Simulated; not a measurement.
# Si: energies, forces and stress near the listed structure

A set of self-consistent runs on Si under moves of single atoms, further strains and shifts, swapped elements, to map its energy surface near the listed cell.

Program: an electronic-structure code. Level of theory: DFT PBEsol, scalar-relativistic, plane waves, PAW. These are calculated values, not measurements.

## 1. The system as given

The structure is tetragonal, space group I4/mmm (No. 139). Conventional cell: a = 6.651 Å, b = 6.651 Å, c = 3.845 Å, α = 90.00°, β = 90.00°, γ = 90.00°. Si (site symmetry m2m) has 4 Si at 2.34 to 2.38 Å as nearest neighbours.

As a file:

```
Si
1.0
    -3.32544    3.32544    1.92239
     3.32544   -3.32544    1.92239
     3.32544    3.32544   -1.92239
Si
4
Direct
  0.17880 0.17880 0.35760
  0.82120 0.82120 0.64240
  0.17880 0.82120 0.00000
  0.82120 0.17880 0.00000
```

The structure comes from the Materials Project (structure only).

## 2. One element swapped, cell strained: Si → Ge, first probe

What differs from the listed cell: Ge takes all sites of Si, and lengths are scaled by 1.049 as a first guess of the size; strain xx, yy, zz, yz, xz, xy = -0.3, -0.3, -0.3, +0.0, +0.0, +0.0 %.

Contents of input.yaml:

```yaml
crystal:
  lattice:
    - [-3.4769004818, 3.4769004818, 2.0099400395]
    - [3.4769004818, -3.4769004818, 2.0099400395]
    - [3.4769004818, 3.4769004818, -2.0099400395]
  atoms:
    - { symbol: Ge, position: [0.17880106, 0.17880106, 0.35760212] }
    - { symbol: Ge, position: [0.82119894, 0.82119894, 0.64239788] }
    - { symbol: Ge, position: [0.17880106, 0.82119894, 0.0] }
    - { symbol: Ge, position: [0.82119894, 0.17880106, 0.0] }
basis:
  ecutwfc: 420
kpoints:
  mp_grid: { grid: [6, 6, 6] }
hamiltonian:
  xc: pbesol
scf:
  occupations: { method: gaussian, width: 0.1 }
output:
  forces: true
  stress: true
  eigenvalues: true
```

On the command line:

```sh
$ dft run input.yaml --threads 1 --pin off --max-ram 1331MiB --backend cpu --events-out ev --progress --plain --runs-dir out
```

What it wrote, shortened:

```text
[...]
SCF converged after 6 iterations
Free energy (F): -17013.589907 eV
[...]
E sigma→0 (E₀):  -17013.589498 eV
Entropy (-TS):   -0.000816 eV (-0.204 meV/atom)
Fermi energy:    7.636662 eV
[...]
--- Forces (eV/Å), atoms counted from 1 ---
  atom   1  Ge    -0.00872106    -0.00872106     0.00000000
  atom   2  Ge     0.00872106     0.00872106     0.00000000
  atom   3  Ge     0.00872106    -0.00872106     0.00000000
  atom   4  Ge    -0.00872106     0.00872106    -0.00000000
[...]
--- Stress (GPa, compression-positive) ---
       -0.263865       0.000000       0.000000
        0.000000      -0.263865       0.000000
        0.000000       0.000000      -0.039095
  P = ⅓ Tr σ = -0.1889 GPa (-1.889 kbar)
--- Band table (eV; the first three rows and the last of 30) ---
[...]
```

Wall time 2.3 s (1 thread of an x86-64 CPU, shared host); peak memory 0.39 GiB.

## 3. Substitution of an element, cell strained: Si → Ge

Changes to input.yaml since step 2:

```diff
@@ -13,3 +13,3 @@
 kpoints:
-  mp_grid: { grid: [6, 6, 6] }
+  mp_grid: { grid: [12, 12, 12] }
 hamiltonian:
```

On the command line:

```sh
$ dft run input.yaml --threads 1 --pin off --max-ram 1331MiB --backend cpu --events-out ev --progress --plain --runs-dir out
```

What it wrote, shortened:

```text
Warning: RAYON_NUM_THREADS=1 ignored (pool sized by the plan → 1); use --threads N
[...]
Pseudopotentials: kind: paw
Pseudopotential: Ge, paw, valence charge 14, recommended cutoff 420 eV (normal), Ge.paw
Functional definition: PBEsol
[...]
Crystal: 4 atoms, lattice volume = 97.191 Å³
Basis set: ecut = 420 eV, 1883 PW (Γ), exchange–correlation on 72×72×72 points (8 copies of the dense FFT grid, shifted against one another)
Bands: 34, of which v1, the nominal top of the filled ones, is band 28 counted from 1 (27 counted from 0)
Symmetry: 16 space group operations
Space group: I4/mmm (ITA 139), of the structure as read, at distance tolerance 4.6e-5 Å
k-points: 163 of 1728
[...]
SCF iter   1: F=—  HF=-17013.611720 eV  |F-HF|=—  |Δ(HF+E_count)|=         —  Δρ=1.77e-3  dr2=2.98e-3  ethr=1.77e-3  ⟨swp⟩=5.8  Hψ=21130  notcnv=0
[...]
SCF iter   6: F=-17013.608534 eV  HF=-17013.608534 eV  |F-HF|=1.28e-8  |Δ(HF+E_count)|=   1.36e-7  Δρ=3.51e-6  dr2=2.22e-8  ethr=1.79e-10  ⟨swp⟩=7.3  Hψ=20907  notcnv=0
[...]
SCF converged after 6 iterations
Free energy (F): -17013.608534 eV
[...]
E sigma→0 (E₀):  -17013.608023 eV
Entropy (-TS):   -0.001022 eV (-0.256 meV/atom)
Fermi energy:    7.546146 eV
[...]
--- Forces (eV/Å), atoms counted from 1 ---
  atom   1  Ge    -0.02161059    -0.02161059     0.00000000
  atom   2  Ge     0.02161059     0.02161059     0.00000000
  atom   3  Ge     0.02161059    -0.02161059     0.00000000
  atom   4  Ge    -0.02161059     0.02161059     0.00000000
[...]
--- Stress (GPa, compression-positive) ---
       -0.244600       0.000000      -0.000000
        0.000000      -0.244600       0.000000
        0.000000       0.000000      -0.259720
  P = ⅓ Tr σ = -0.2496 GPa (-2.496 kbar)
--- Band table (eV; the first three rows and the last of 163) ---
[...]
```

Wall time 12 s (1 thread of an x86-64 CPU, shared host); peak memory 0.63 GiB.

## 4. A single atom displaced

What differs from the listed cell: atom 2 (Si) moved by 0.15 Å.

Contents of input.yaml:

```yaml
crystal:
  lattice:
    - [-3.32544429, 3.32544429, 1.92238566]
    - [3.32544429, -3.32544429, 1.92238566]
    - [3.32544429, 3.32544429, -1.92238566]
  atoms:
    - { symbol: Si, position: [0.17880106, 0.17880106, 0.35760212] }
    - { symbol: Si, position: [0.8078610776, 0.8236424275, 0.6154661403] }
    - { symbol: Si, position: [0.17880106, 0.82119894, 0.0] }
    - { symbol: Si, position: [0.82119894, 0.17880106, 0.0] }
basis:
  ecutwfc: 420
kpoints:
  mp_grid: { grid: [10, 10, 10] }
hamiltonian:
  xc: pbesol
scf:
  occupations: { method: gaussian, width: 0.05 }
output:
  forces: true
  stress: true
  eigenvalues: true
  populations: true
```

On the command line:

```sh
$ dft run input.yaml --threads 1 --pin off --max-ram 1331MiB --backend cpu --events-out ev --progress --plain --runs-dir out
```

What it wrote, shortened:

```text
Warning: RAYON_NUM_THREADS=1 ignored (pool sized by the plan → 1); use --threads N
[...]
[... 1 set-up line as earlier in the session ...]
Pseudopotential: Si, paw, valence charge 4, recommended cutoff 420 eV (normal), Si.paw
[... 1 set-up line as earlier in the session ...]
[...]
Crystal: 4 atoms, lattice volume = 85.035 Å³
Basis set: ecut = 420 eV, 1655 PW (Γ), exchange–correlation on 72×72×72 points (8 copies of the dense FFT grid, shifted against one another)
Bands: 12, of which v1, the nominal top of the filled ones, is band 8 counted from 1 (7 counted from 0)
Symmetry: 1 space group operations
Space group: P1 (ITA 1), of the structure as read, at distance tolerance 4.4e-5 Å
k-points: 504 of 1000 (time reversal used)
[...]
SCF iter   1: F=—  HF=-2485.383941 eV  |F-HF|=—  |Δ(HF+E_count)|=         —  Δρ=1.93e-3  dr2=4.91e-3  ethr=1.77e-3  ⟨swp⟩=6.1  Hψ=44410  notcnv=0
[...]
SCF converged after 6 iterations
Free energy (F): -2485.383717 eV
[...]
E sigma→0 (E₀):  -2485.383689 eV
Entropy (-TS):   -0.000055 eV (-0.014 meV/atom)
Fermi energy:    5.978842 eV
[...]
--- Forces (eV/Å), atoms counted from 1 ---
  atom   1  Si    -0.66759155    -0.71983773     0.49395150
  atom   2  Si     0.98394057     1.60205181    -0.53337043
  atom   3  Si    -0.04481084    -0.76490202     0.01918807
  atom   4  Si    -0.27152348    -0.11732900     0.02022978
[...]
--- Stress (GPa, compression-positive) ---
       -0.460366       0.736168      -0.585312
        0.736168      -2.742818      -0.481216
       -0.585312      -0.481216       2.474702
  P = ⅓ Tr σ = -0.2428 GPa (-2.428 kbar)
--- Band table (eV; the first three rows and the last of 504) ---
  k-point 0: bands = ["-6.2792", "-2.2484", "0.1856", "0.4580", "2.2411", "3.8135", "4.3304", "5.4363", "7.0531", "7.2683", "7.4008", "7.6993"]
[...]
--- Löwdin populations: 4 sites ---
  site symbol       q [e]
     0     Si      3.9558
     1     Si      3.9604
     2     Si      3.9647
     3     Si      3.9581
  spilling = 0.010063 (of n_electrons = 16.000000)
```

Run time: 31 s. Hardware: 1 thread of an x86-64 CPU, shared host; peak memory 0.86 GiB.

Site by site:

| atom | Löwdin electrons |
| --- | --- |
| Si1 | 3.96 |
| Si2 | 3.96 |
| Si3 | 3.96 |
| Si4 | 3.96 |

The Löwdin counts miss 0.16 of the 16 electrons, which the atomic orbitals do not span, so they are no charges.

## 5. A change within a subgroup

What differs from the listed cell: strain xx, yy, zz, yz, xz, xy = -0.6, -2.5, -1.5, +0.0, +0.0, +0.0 %; atoms moved by 0.15 Å root mean square, at most 0.15 Å.

Contents of input.yaml:

```yaml
crystal:
  lattice:
    - [-3.3070545831, 3.2420421472, 1.8942803817]
    - [3.3070545831, -3.2420421472, 1.8942803817]
    - [3.3070545831, 3.2420421472, -1.8942803817]
  atoms:
    - { symbol: Si, position: [0.1946046052, 0.209502912, 0.3438598869] }
    - { symbol: Si, position: [0.8656430251, 0.8507447183, 0.6561401131] }
    - { symbol: Si, position: [0.1343569749, 0.790497088, -0.0148983068] }
    - { symbol: Si, position: [0.8053953948, 0.1492552817, 0.0148983068] }
basis:
  ecutwfc: 420
kpoints:
  mp_grid: { grid: [10, 10, 10] }
hamiltonian:
  xc: pbesol
scf:
  occupations: { method: gaussian, width: 0.05 }
output:
  forces: true
  stress: true
  eigenvalues: true
```

On the command line:

```sh
$ dft run input.yaml --threads 1 --pin off --max-ram 1331MiB --backend cpu --events-out ev --progress --plain --runs-dir out
```

What it wrote, shortened:

```text
Warning: RAYON_NUM_THREADS=1 ignored (pool sized by the plan → 1); use --threads N
[...]
[... 3 set-up lines as earlier in the session ...]
[...]
Crystal: 4 atoms, lattice volume = 81.239 Å³
Basis set: ecut = 420 eV, 1611 PW (Γ), exchange–correlation on 72×72×72 points (8 copies of the dense FFT grid, shifted against one another)
Bands: 12, of which v1, the nominal top of the filled ones, is band 8 counted from 1 (7 counted from 0)
Symmetry: 4 space group operations
Space group: I222 (ITA 23), of the structure as read, at distance tolerance 4.3e-5 Å
k-points: 171 of 1000 (time reversal used)
[...]
SCF iter   1: F=—  HF=-2484.862646 eV  |F-HF|=—  |Δ(HF+E_count)|=         —  Δρ=2.20e-3  dr2=6.30e-3  ethr=1.77e-3  ⟨swp⟩=6.3  Hψ=15340  notcnv=0
[...]
SCF iter   6: F=-2484.862010 eV  HF=-2484.862010 eV  |F-HF|=2.97e-8  |Δ(HF+E_count)|=   6.52e-8  Δρ=6.11e-6  dr2=5.10e-8  ethr=6.25e-10  ⟨swp⟩=6.2  Hψ=10780  notcnv=0
[...]
SCF converged after 6 iterations
Free energy (F): -2484.862010 eV
[...]
E sigma→0 (E₀):  -2484.861805 eV
Entropy (-TS):   -0.000410 eV (-0.102 meV/atom)
Fermi energy:    6.142800 eV
[...]
--- Forces (eV/Å), atoms counted from 1 ---
  atom   1  Si     0.21799437     3.23580338     0.06984482
  atom   2  Si    -0.21799437    -3.23580338     0.06984482
  atom   3  Si    -0.21799437     3.23580338    -0.06984482
  atom   4  Si     0.21799437    -3.23580338    -0.06984482
[...]
--- Stress (GPa, compression-positive) ---
       -1.566451       0.000000       0.000000
        0.000000      20.914903      -0.000000
        0.000000      -0.000000      -1.147107
  P = ⅓ Tr σ = 6.0671 GPa (60.671 kbar)
--- Band table (eV; the first three rows and the last of 171) ---
  k-point 0: bands = ["-6.2949", "-1.2875", "-0.4456", "0.9658", "1.7842", "4.8688", "5.1906", "5.3009", "6.9526", "7.7637", "8.2967", "8.6182"]
[...]
```

It took 8.1 s on 1 thread of an x86-64 CPU, shared host; peak memory 0.51 GiB.

## 6. Results

```
step                                                case  energy (meV/atom)  pressure (GPa)  largest force (eV/Å)  gap on the mesh (eV)
   3  substitution of an element, cell strained: Si → Ge                n/a            -0.2                  0.03                  0.00
   4                             a single atom displaced               +0.0            -0.2                  1.95                  0.11
   5                          a change within a subgroup             +130.5             6.1                  3.24                  0.00
```

Energies are counted from step 4, with the smearing taken to zero. Other atoms or functionals have another zero of energy (n/a). A gap of 0.00 means none on the mesh at this level.

**Reading.** Among the distorted cells of the listed formula and level the largest force, 3.24 eV/Å, comes in step 5, shared by 4 atoms. Among the distorted cells of the listed formula and level the gap runs from none (metal) to 0.11 eV.
